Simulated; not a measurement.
# Te4Pt3: further runs on the relaxed cell, part 4 of 4

This session takes Te4Pt3 and sets out to relax it again with other functionals.

DFT PBE+D3(BJ), scalar-relativistic, plane waves, PAW. Earlier steps stand in the parts before. Steps at another level of theory say so in their titles or inputs.

### 5 The cell under r2SCAN

Contents of input.yaml:

```yaml
crystal:
  lattice:
    - [2.0025579411, 1.1561773664, 11.621216027]
    - [-2.0025579411, 1.1561773664, 11.621216027]
    - [0.0, -2.3123547327, 11.621216027]
  atoms:
    - { symbol: Te, position: [0.4441542687, 0.4441542687, 0.4441542687] }
    - { symbol: Te, position: [0.5558457313, 0.5558457313, 0.5558457313] }
    - { symbol: Te, position: [0.2937443873, 0.2937443873, 0.2937443873] }
    - { symbol: Te, position: [0.7062556127, 0.7062556127, 0.7062556127] }
    - { symbol: Pt, position: [0.0, 0.0, 0.0] }
    - { symbol: Pt, position: [0.1458840943, 0.1458840943, 0.1458840943] }
    - { symbol: Pt, position: [0.8541159057, 0.8541159057, 0.8541159057] }
basis:
  ecutwfc: 500
kpoints:
  mp_grid: { grid: [12, 12, 12] }
hamiltonian:
  xc: r2scan
scf:
  occupations: { method: gaussian, width: 0.1 }
output:
  forces: true
  stress: true
  eigenvalues: true
relax:
  adjacent_minimum: "off"
  f_tol: 0.005
  max_steps: 50
  cell: { stress_tol: 0.05 }
```

Launch:

```sh
> dft run input.yaml --threads 2 --pin off --max-ram 5120MiB --backend cpu --events-out ev --progress --plain --runs-dir out
```

Log:

```text
Warning: RAYON_NUM_THREADS=2 ignored (pool sized by the plan → 2); use --threads N
basis.fft_grid_basis auto: the FFT boxes are laid along the combinations [[1, 0, -1], [0, 1, -1], [0, 0, 1]] of the cell's own vectors, 4.005, 4.005 and 11.849 Å long. The dense box has 30×30×90 points. Along the cell's own vectors, as sized, it would have 90×90×90, 9.00 times as many. Of the 12 symmetry operations that the crystal satisfies within crystal.symmetry.tolerance (time reversal apart; of a slab, those that keep its plane) the dense box along the cell's own vectors carries 12, and the one as laid loses 8 of those. basis.fft_grid_basis: typed keeps the cell's own vectors: state it where this run's energies or levels are differenced outside the engine with another run's, or held beside a run that keeps those vectors.
Engine: dft, x86_64-unknown-linux-gnu
Pseudopotentials: kind: paw
Pseudopotential: Te, paw, valence charge 16, recommended cutoff 500 eV (meta_gga), Te.paw
Pseudopotential: Pt, paw, valence charge 18, recommended cutoff 500 eV (meta_gga), Pt.paw
Functional definition: r2SCAN
  parameter k0 = 0.174
  parameter k1 = 0.065
  parameter a1 = 4.9479
  exchange = r2scan_x(k0 = k0, k1 = k1, a1 = a1)
  correlation = r2scan_c
Crystal: 7 atoms, lattice volume = 161.440 Å³
Basis set: ecut = 500 eV, 4135 PW (Γ), FFT grids on a1−a3, a2−a3, a3, exchange–correlation on 120×120×360 points (64 copies of the dense FFT grid, shifted against one another)
Bands: 71, of which v1, the nominal top of the filled ones, is band 59 counted from 1 (58 counted from 0)
Symmetry: 12 space group operations
Space group: R-3m (ITA 166), of the structure as read, at distance tolerance 5.4e-5 Å
k-points: 189 of 1728
Non-local potential: Te, projectors of the file, l = 0: 2, l = 1: 2, l = 2: 2, l = 3: 2
Non-local potential: Pt, projectors of the file, l = 0: 3, l = 1: 2, l = 2: 2, l = 3: 1
PAW form: soft (Blöchl's): semilocal exchange-correlation on the pseudo side does not see the compensation charge
PAW frozen core: Te, regenerated for the run's functional (the file was generated under x = pbe(κ = 0.804, μ = 0.2195149727645171), c = pbe(β = 0.06672455060314922))
PAW frozen core: Pt, regenerated for the run's functional (the file was generated under x = pbe(κ = 0.804, μ = 0.2195149727645171), c = pbe(β = 0.06672455060314922))
PAW one-centre angular grid: Te, 590 points (default); XC on 160 Gauss nodes
PAW one-centre angular grid: Pt, 590 points (default); XC on 160 Gauss nodes
Initial density: superposition of atomic densities (neutral atoms: chi_scale 0, normalization atom), corrected by the library's trained network
Initial wavefunctions: pseudopotential atomic-orbital guess
Functional: x = r2scan, c = r2scan; τ floored in thin density (d = 2e-4 eV/Å³)
SCF iter   1: F=—  HF=-65592.419018 eV  |F-HF|=—  |Δ(HF+E_count)|=         —  Δρ=8.87e-3  dr2=1.96e-1  dr2_τ=9.90e-2  ethr=1.77e-3  ⟨swp⟩=6.2  Hψ=50316  notcnv=0  defer=127
preconditioner: auto → LDOS  [metal: Δε(μ)=0.003 eV  Ē_g=9.371 eV  σ=0.100 eV  W_gap=0.02  n_scr=50 (ndim 8)  ℏωp=21.5 eV  f_vac=0.012  D(μ)=1.88/eV (n_scr^D=4)  β→1.0]
SCF iter   2: F=—  HF=-65592.509197 eV  |F-HF|=—  |Δ(HF+E_count)|=   9.02e-2  Δρ=9.83e-3  dr2=2.46e-1  dr2_τ=3.54e-2  ethr=1.66e-4  ⟨swp⟩=2.4  Hψ=26873  notcnv=0  defer=1077
SCF iter   3: F=—  HF=-65592.464115 eV  |F-HF|=—  |Δ(HF+E_count)|=   4.51e-2  Δρ=1.52e-3  dr2=5.67e-3  dr2_τ=8.10e-4  ethr=1.66e-4  ⟨swp⟩=2.0  Hψ=17807  notcnv=0  defer=1077
SCF iter   4: F=—  HF=-65592.463392 eV  |F-HF|=—  |Δ(HF+E_count)|=   7.23e-4  Δρ=5.74e-4  dr2=6.97e-4  dr2_τ=1.40e-4  ethr=4.80e-6  ⟨swp⟩=2.0  Hψ=24700  notcnv=0  defer=1076
SCF iter   5: F=—  HF=-65592.463311 eV  |F-HF|=—  |Δ(HF+E_count)|=   8.12e-5  Δρ=1.01e-4  dr2=1.53e-5  dr2_τ=3.64e-6  ethr=5.90e-7  ⟨swp⟩=2.0  Hψ=22719  notcnv=0  defer=1076
SCF iter   6: F=—  HF=-65592.463505 eV  |F-HF|=—  |Δ(HF+E_count)|=   1.94e-4  Δρ=3.71e-5  dr2=3.56e-6  dr2_τ=2.72e-7  ethr=1.30e-8  ⟨swp⟩=2.0  Hψ=21301  notcnv=0  defer=1076
SCF iter   7: F=-65592.463504 eV  HF=-65592.463504 eV  |F-HF|=9.94e-9  |Δ(HF+E_count)|=   4.91e-7  Δρ=6.97e-6  dr2=7.50e-8  dr2_τ=6.12e-9  ethr=8.47e-11  ⟨swp⟩=10.3  Hψ=76459  notcnv=0
SCF 1 converged in 7 iterations: F = -65592.463504 eV  dr2 = 7.50e-8
relax step   1: F+E_penalty+E_count = -65592.46350432 eV  Δ(F+E_penalty+E_count) = +0.000e0 eV  max|allowed force component| = 2.464e-1 eV/Å  Δτ_max = 0.0000 Å  P = +1.942 GPa  Ω = 161.440 Å³  (7 SCF iters, dr2 threshold 1.00e-7 eV, accepted)
[... from here on, the SCF cycles and remarks between the steps are left out ...]
relax step   2: F+E_penalty+E_count = -65592.45638873 eV  Δ(F+E_penalty+E_count) = +7.116e-3 eV  max|allowed force component| = 5.692e-1 eV/Å  Δτ_max = 0.1780 Å  P = -0.471 GPa  Ω = 175.830 Å³  energy of the carried Pulay correction = -3.062e-3 eV  (8 SCF iters, dr2 threshold 7.00e-7 eV, rejected (line search))
relax step   3: F+E_penalty+E_count = -65592.53778435 eV  Δ(F+E_penalty+E_count) = -7.428e-2 eV  max|allowed force component| = 1.699e-1 eV/Å  Δτ_max = 0.0480 Å  P = -0.166 GPa  Ω = 167.396 Å³  energy of the carried Pulay correction = -1.300e-3 eV  (10 SCF iters, accepted)
relax step   4: F+E_penalty+E_count = -65592.56187800 eV  Δ(F+E_penalty+E_count) = -2.409e-2 eV  max|allowed force component| = 1.144e-1 eV/Å  Δτ_max = 0.0418 Å  P = +0.771 GPa  Ω = 169.097 Å³  energy of the carried Pulay correction = -1.662e-3 eV  (6 SCF iters, dr2 threshold 7.00e-7 eV, accepted)
relax step   5: F+E_penalty+E_count = -65592.56468996 eV  Δ(F+E_penalty+E_count) = -2.812e-3 eV  max|allowed force component| = 9.933e-2 eV/Å  Δτ_max = 0.0086 Å  P = +0.411 GPa  Ω = 170.159 Å³  energy of the carried Pulay correction = -1.887e-3 eV  (5 SCF iters, dr2 threshold 7.00e-7 eV, accepted)
relax step   6: F+E_penalty+E_count = -65592.56637264 eV  Δ(F+E_penalty+E_count) = -1.683e-3 eV  max|allowed force component| = 9.652e-3 eV/Å  Δτ_max = 0.0080 Å  P = -0.010 GPa  Ω = 171.209 Å³  energy of the carried Pulay correction = -2.107e-3 eV  (6 SCF iters, dr2 threshold 6.17e-7 eV, accepted)
relax step   7: F+E_penalty+E_count = -65592.56637265 eV  Δ(F+E_penalty+E_count) = -1.417e-8 eV  max|allowed force component| = 9.346e-5 eV/Å  Δτ_max = 0.0016 Å  P = +0.001 GPa  Ω = 171.288 Å³  energy of the carried Pulay correction = -2.124e-3 eV  (6 SCF iters, dr2 threshold 5.82e-9 eV, accepted)
relax step   8: F+E_penalty+E_count = -65592.56913016 eV  Δ(F+E_penalty+E_count) = -2.758e-3 eV  max|allowed force component| = 3.097e-4 eV/Å  Δτ_max = 0.0000 Å  P = +0.012 GPa  Ω = 171.288 Å³  stress off target by 2.32e-2 GPa  SCF on the basis re-selected at this cell (its energy is not comparable with the rows above)  (6 SCF iters)
basis re-selected at this cell: Δ(F+E_penalty+E_count) = -2.758e-3 eV, ΔP = +0.011 GPa vs the last step (what re-selecting the basis moved, of the pressure what is left beyond the Pulay correction that the steps carried, after the strain that the cell walked since its last selection, with what the two solves' SCF thresholds leave and, on support functions, any second-order correction that the steps lacked; it is no measure of the basis error at this ecutwfc). The dense FFT grid was sized anew with the basis: this SCF ran on 30×30×96 points, the steps before it on 30×30×90, so part of this shift can come from that change (see relax.cell in the input reference). This SCF's stress stands 2.32e-2 GPa from its target on what of the cell is left free (relax.cell.stress_tol is 5.00e-2 GPa) and its largest allowed force component is 3.10e-4 eV/Å (relax.f_tol is 5.00e-3 eV/Å): within both
SCF converged after 6 iterations
Free energy (F): -65592.569130 eV
Harris-Foulkes:  -65592.569130 eV  (|F-HF|=2.91e-11)
Internal energy: -65592.558660 eV  (E = F + TS)
E sigma→0 (E₀):  -65592.563895 eV
Entropy (-TS):   -0.010470 eV (-1.496 meV/atom)
Fermi energy:    13.189604 eV
--- Per-component energies (eV) ---
  E_band       = -1822.177315
  E_kinetic    = 2637.820580
  E_local      = -12464.012169  (includes V_loc(G=0)·N_el)
  E_nonlocal   = -637.608822
  E_hartree    = 6236.873939
  E_xc         = -1212.696012
  E_vxc        = -1462.648500  (∫ρ·V_xc dr)
  E_paw        = -47187.257807  (= ΣΔE_a)
  E_vpaw       = -2462.130281  (= ΣTr[D̂ρ^β])
  E_aug_tail   = 0.000307  (compensation charges beyond the density's cutoff)
  E_vtau       = 92.653472  (kinetic-family band-sum trace: ∫τ·v_τ [+ j·A + Jᵃ·Aᵃ] dr)
  E_ewald      = -12966.123614
  E_core_change = 0.444939  (= ΣΔE_core)
  E_smearing   = -0.010470  (= −TS)
  E_closure    = 0.000000  (closes the sum)
  Σ components = -65592.569130   (vs F -65592.569130, Δ=0.00e0)
--- Forces (eV/Å), atoms counted from 1 ---
  atom   1  Te     0.00000000     0.00000000     0.00023045
  atom   2  Te     0.00000000    -0.00000000    -0.00023045
  atom   3  Te     0.00000000     0.00000000     0.00030968
  atom   4  Te     0.00000000    -0.00000000    -0.00030968
  atom   5  Pt     0.00000000     0.00000000    -0.00000000
  atom   6  Pt     0.00000000    -0.00000000    -0.00015217
  atom   7  Pt     0.00000000     0.00000000     0.00015217
  max |Σ_I F_I| component: 2.89e-19 eV/Å
--- Stress (GPa, compression-positive) ---
        0.006155       0.000000       0.000000
        0.000000       0.006155       0.000000
        0.000000       0.000000       0.023217
  P = ⅓ Tr σ = 0.0118 GPa (0.118 kbar)
--- Band table (eV; the first three rows and the last of 189) ---
  k-point 0: bands = ["-88.0236", "-87.3043", "-87.2823", "-41.6587", "-41.6587", "-41.5887", "-41.0462", "-41.0462", "-40.9154", "-40.9154", "-40.8687", "-40.7697", "-25.0690", "-25.0690", "-25.0684", "-25.0684", "-25.0632", "-25.0632", "-25.0615", "-25.0615", "-25.0562", "-25.0562", "-25.0485", "-25.0485", "-25.0452", "-25.0452", "-25.0365", "-25.0365", "-25.0360", "-25.0360", "-25.0264", "-25.0236", "-0.7803", "0.0123", "0.3690", "1.6988", "6.4283", "7.4838", "7.4838", "7.5993", "7.5993", "8.1310", "8.1834", "8.1834", "8.2629", "9.3245", "9.3245", "10.0386", "10.0386", "10.9517", "11.0726", "11.0726", "11.3157", "11.4172", "12.6326", "12.6326", "14.0357", "14.0357", "14.1771", "15.2698", "15.2698", "15.6079", "15.6142", "15.6142", "17.2022", "18.3838", "18.6339", "19.2309", "19.4213", "19.4213", "19.9951"]
[... 3 lines left out ...]
--- Relaxed structure (7 steps of the walk, 6 accepted, 1 SCFs on fresh bases) ---
  F+E_penalty+E_count = -65592.56913016 eV   max|allowed force component| = 3.097e-4 eV/Å   (the final SCF, on the basis selected at the relaxed cell)
  cell:  # Å, volume = 171.2883 Å³
    - [2.003331049700016, 1.156623720837907, 12.320595844840213]
    - [-2.003331049700016, 1.156623720837907, 12.320595844840213]
    - [-2.5646089740246667e-34, -2.31324744162281, 12.32059584484519]
  atoms:
    - { symbol: Te, position: [0.4471063384673998, 0.4471063384673998, 0.4471063384673998] }
    - { symbol: Te, position: [0.5528936615326003, 0.5528936615326003, 0.5528936615326004] }
    - { symbol: Te, position: [0.29592212982773336, 0.29592212982773336, 0.29592212982773336] }
    - { symbol: Te, position: [0.7040778701722664, 0.7040778701722664, 0.7040778701722665] }
    - { symbol: Pt, position: [1.055122824997425e-20, 1.0551228249974217e-20, 1.0551228249325104e-20] }
    - { symbol: Pt, position: [0.14669574127530113, 0.14669574127530113, 0.14669574127530113] }
    - { symbol: Pt, position: [0.8533042587246987, 0.8533042587246987, 0.8533042587246987] }
```

Wall time 18 min (2 threads of Intel Xeon at 2.70GHz, shared host); peak memory 2.2 GiB.

Step by step:

| step | E - E(step 1) (eV/cell) | largest force component (eV/Å) | pressure (GPa) | volume (Å³) |
| --- | --- | --- | --- | --- |
| 1 | 0.0000 | 0.2464 | 1.94 | 161.44 |
| 2 | 0.0071 | 0.5692 | -0.47 | 175.83 |
| 3 | -0.0743 | 0.1699 | -0.17 | 167.40 |
| 4 | -0.0984 | 0.1144 | 0.77 | 169.10 |
| 5 | -0.1012 | 0.0993 | 0.41 | 170.16 |
| 6 | -0.1029 | 0.0097 | -0.01 | 171.21 |
| 7 | -0.1029 | 0.0001 | 0.00 | 171.29 |
| 8 | -0.1056 | 0.0003 | 0.01 | 171.29 |

Step 1 is the start. Step 8 repeats the geometry before it on a plane-wave basis chosen anew for that cell, so its energy need not be comparable with the rows above. Step 2 was tried and not accepted.

Lengths and angles in the start's conventional setting:

|  | before | after | change |
| --- | --- | --- | --- |
| a (Å) | 4.005 | 4.007 | 0.0 % |
| b (Å) | 4.005 | 4.007 | 0.0 % |
| c (Å) | 34.864 | 36.962 | +6.0 % |
| volume (Å³/atom) | 23.06 | 24.47 | +6.1 % |
| shortest distance (Å) | 2.616 | 2.614 | -0.1 % |
| space group (0.01 Å) | R-3m | R-3m | same |

Forces and stress were held to the start's 12 operations: a distortion of lower symmetry was not tested.

### 6 Relaxed cells side by side

Lengths are those of the vectors of the cell that was run.

| functional | a (Å) | b (Å) | c (Å) | volume (Å³/atom) | against the listed cell | gap on the mesh (eV) |
| --- | --- | --- | --- | --- | --- | --- |
| PBE+D3(BJ) | 11.849 | 11.849 | 11.849 | 23.06 | -0.6 % | 0.00 |
| PBEsol | 11.955 | 11.955 | 11.955 | 23.17 | -0.2 % | 0.00 |
| PBE | 12.427 | 12.427 | 12.427 | 24.69 | +6.4 % | 0.00 |
| LDA | 11.856 | 11.856 | 11.856 | 22.67 | -2.3 % | 0.00 |
| r2SCAN | 12.536 | 12.536 | 12.536 | 24.47 | +5.4 % | 0.00 |

### 7 Conclusions

What follows sums up all 4 parts.

The volumes rise in the order LDA, PBE+D3(BJ), PBEsol, r2SCAN, PBE, over 8.9 %. PBEsol comes nearest to the reported cell (-0.2 %), which holds thermal expansion that these runs lack. Spin-orbit coupling is left out for Pt, Te.
